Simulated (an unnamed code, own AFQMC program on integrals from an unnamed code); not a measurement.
# TiH2O (singlet): quantum Monte Carlo beside coupled cluster at distance Ti1–O2 = 5.470 Å, def2-SVP, part 2 of 2

unnamed code, Gaussian basis, and an in-house AFQMC program on its integrals; all values are calculated; def2-SVP, frozen cores.

## 11. CCSDT(Q) on UHF

Contents of in.yaml:

```yaml
crystal:
  periodic: [false, false, false]
  atoms:
    - {symbol: Ti, position_ang: [-0.021820, 0.000000, 4.223333]}
    - {symbol: O, position_ang: [-0.342819, 0.000000, -1.237240]}
    - {symbol: H, position_ang: [0.182320, 0.787859, -1.493046]}
    - {symbol: H, position_ang: [0.182319, -0.787859, -1.493046]}
basis:
  gaussian: {orbitals: def2-SVP}
magnetization: {spin_polarized: true, initial_magnetization: 0}
correlation: {method: ccsdt_q, electrons: outside_noble_gas}
```

Started as:

```console
dft run in.yaml --threads 1 --pin off --events-out ev --progress --plain --max-ram 24576MiB --backend cuda --devices 0, --max-vram 18GiB
```

Standard output, shortened:

```text
Functional definition: HF
  name "HF"
  cite "Fock, Z. Phys. 61, 126 (1930) doi:10.1007/BF01340294"
  parent pbe
[...]
961 factors; integrals over basis functions are off by at most 9.2e-8 eV
[...]
mean field -25149.21019466 eV, -924.2164279068 hartree, gradient 3.8e-10 eV, S^2 1.002471; 53 other end points of the search recorded, 0 dependent functions left out
determinant -25149.21019466 eV, -924.2164279068 hartree, with singles and doubles -25156.36473065 eV, -924.4793522550 hartree
determinant -25149.21011619 eV, -924.2164250231 hartree, with singles and doubles -25156.36458927 eV, -924.4793470595 hartree
determinant -25149.20988355 eV, -924.2164164739 hartree, with singles and doubles -25156.36466997 eV, -924.4793500248 hartree
determinant -25149.20986410 eV, -924.2164157590 hartree, with singles and doubles -25156.36474246 eV, -924.4793526888 hartree
[...]
determinant -25147.62461347 eV, -924.1581588728 hartree, with singles and doubles -25155.22494379 eV, -924.4374658602 hartree
determinant -25147.59145453 eV, -924.1569403043 hartree, with singles and doubles -25155.16619707 eV, -924.4353069584 hartree
10 core orbitals not correlated: weight in the atoms' cores, before any rotation towards them, 0.999 or more for the frozen orbitals, at most 0.000 for the correlated occupied ones
reference -25149.21019466 eV, -924.2164279068 hartree; 6, 6 occupied and 39, 39 virtual orbitals, 961 factors
second order -6.35032617 eV of doubles, -0.00000000 eV of singles
cycle   1  -6.71632145 eV  change   -3.7e-1 eV  update   8.1e-2
[...]
cycle 143  -7.65751925 eV  change    1.4e-8 eV  update   1.4e-6
perturbative correction -0.01768783 eV, -0.0006500157 hartree
WARN: the results are in doubt because among natural orbitals full CI differs from the method by +1.520 eV
Total energy: -25156.88540174 eV, -924.4984865645 hartree
In doubt: among natural orbitals full CI differs from the method by +1.520 eV
```

It took 19 s on 1 × NVIDIA H100 80GB HBM3 with 1 thread of AMD EPYC 7R13 (Zen 3), shared host; peak host memory 1.6 GiB.

From the report: ⟨S²⟩ of the determinant 1.002 (pure singlet: 0.00); correlation -7.6752 eV; T1 0.014; largest double amplitude 0.72. The determinant is far from a pure spin state, so its energy mixes those of several spin states (harmless only where they are near-degenerate, as at dissociation). The program marks this result as in doubt; its last lines say why.

## 12. Phaseless AFQMC, CISD trial on UHF

It reads the integrals that the CCSD(T) run on this determinant wrote.

Started as:

```console
afqmc ham --method phaseless --trial cisd --walkers 4000 --populations 20 --least-time 60 --time-step 0.005 --steps-per-block 50 --equilibration-blocks 40 --max-blocks 4000 --target-error 0.00042 --factor-cut 1e-05 --start spin_pure --seed 35 --release-times 0.24,0.5,1,1.5 --release-step 0.02 --release-every 3 --taylor-order 6
```

Standard output:

```text
orbitals 45  electrons 6 6  factors 343 of 584
reference energy -924.21642698 Eh
CCSD correlation -0.27336357 Eh in 39 cycles, weight of the determinant in the CISD state 0.6427
energy of the start -924.916090 Eh
 block  time / (1/Eh)  mean weight  energy / Eh
     1     0.250  0.9954  -924.631775
     2     0.500  0.9972  -924.558545
     3     0.750  0.9984  -924.526727
     4     1.000  0.9992  -924.509516
     5     1.250  0.9996  -924.500668
     6     1.500  0.9995  -924.494353
     7     1.750  1.0000  -924.487333
     8     2.000  0.9998  -924.487430
     9     2.250  1.0000  -924.481437
    10     2.500  1.0000  -924.487584
    11     2.750  0.9998  -924.486768
    16     4.000  0.9999  -924.478894
    21     5.250  0.9998  -924.482595
    26     6.500  1.0001  -924.477604
    31     7.750  0.9997  -924.477210
    36     9.000  0.9999  -924.483353
    41    10.250  0.9997  -924.483703
    46    11.500  1.0001  -924.481522
    51    12.750  1.0001  -924.483099
    56    14.000  0.9996  -924.482138
    61    15.250  1.0001  -924.484444
    66    16.500  1.0002  -924.482200
    71    17.750  0.9995  -924.483635
    76    19.000  1.0000  -924.480291
    81    20.250  1.0004  -924.485137
    86    21.500  0.9998  -924.482308
    91    22.750  1.0003  -924.480768
    96    24.000  0.9997  -924.483993
   101    25.250  0.9998  -924.483821
   106    26.500  1.0004  -924.484875
   111    27.750  1.0000  -924.484583
   116    29.000  1.0005  -924.486573
   121    30.250  1.0000  -924.484642
   126    31.500  0.9999  -924.486291
   131    32.750  1.0000  -924.485853
   136    34.000  0.9999  -924.488803
   141    35.250  0.9998  -924.491324
   146    36.500  1.0004  -924.486036
   151    37.750  1.0004  -924.485747
   156    39.000  1.0002  -924.483482
   161    40.250  1.0001  -924.482462
   166    41.500  1.0004  -924.486594
   171    42.750  1.0000  -924.485373
   176    44.000  1.0002  -924.490477
   181    45.250  1.0004  -924.492831
   186    46.500  1.0002  -924.488120
   191    47.750  1.0004  -924.489759
   196    49.000  0.9998  -924.487336
   201    50.250  0.9999  -924.481645
   206    51.500  1.0003  -924.489153
   211    52.750  1.0009  -924.492789
   216    54.000  1.0007  -924.489239
error from the spread of 20 populations
released: time / (1/Eh)  energy / Eh  error  mean overlap
  0.24  -924.484842  0.000284  1.0014
  0.50  -924.484333  0.000333  0.9997
  1.00  -924.483641  0.000585  0.9975
  1.50  -924.483543  0.000665  0.9968
energy -924.485869 +/- 0.000284 Eh
```

Energy -25156.5421 ± 0.0077 eV. The run doesn't count as converged. Caveats: constraint bias not in the error; halves of the run differ; large difference.

## 13. AFQMC on the ladder

On the RHF determinant, counted from CCSDT(Q) (a yardstick, not exact):

```
                                                level  energy (eV)  from CCSDT(Q) (meV)  statistical error (meV)
                                                   HF  -25147.6305              +8147.1                                 
                                                  MP2  -25154.1526              +1625.1                                 
                                                 CCSD  -25155.4380               +339.6                                 
                                              CCSD(T)  -25155.7030                +74.6                                 
                                             CCSDT(Q)  -25155.7776                  0.0                                 
Phaseless AFQMC, CISD trial, step 0.005, 4000 walkers  -25155.6244               +153.2                     10.7
```

The functionals' totals stand on their own zeros and serve differences with other points: PBE -25177.267 eV; PBE0 -25178.396 eV; B3LYP -25186.718 eV; B2PLYP -25177.603 eV.

## 14. Summary of results

What follows sums up all 2 parts.

| quantity | value |
| --- | --- |
| CCSD(T) on RHF from CCSDT(Q) | +74.6 meV |
| Phaseless AFQMC, CISD trial on RHF from CCSDT(Q) | +153.2 ± 10.7 meV |

What this shows: On RHF the phaseless walk with the CISD trial lies +153.2 meV from CCSDT(Q), 14 times its error bar. Error bars are statistical and leave out the constraint, the time step and what remains of the start.
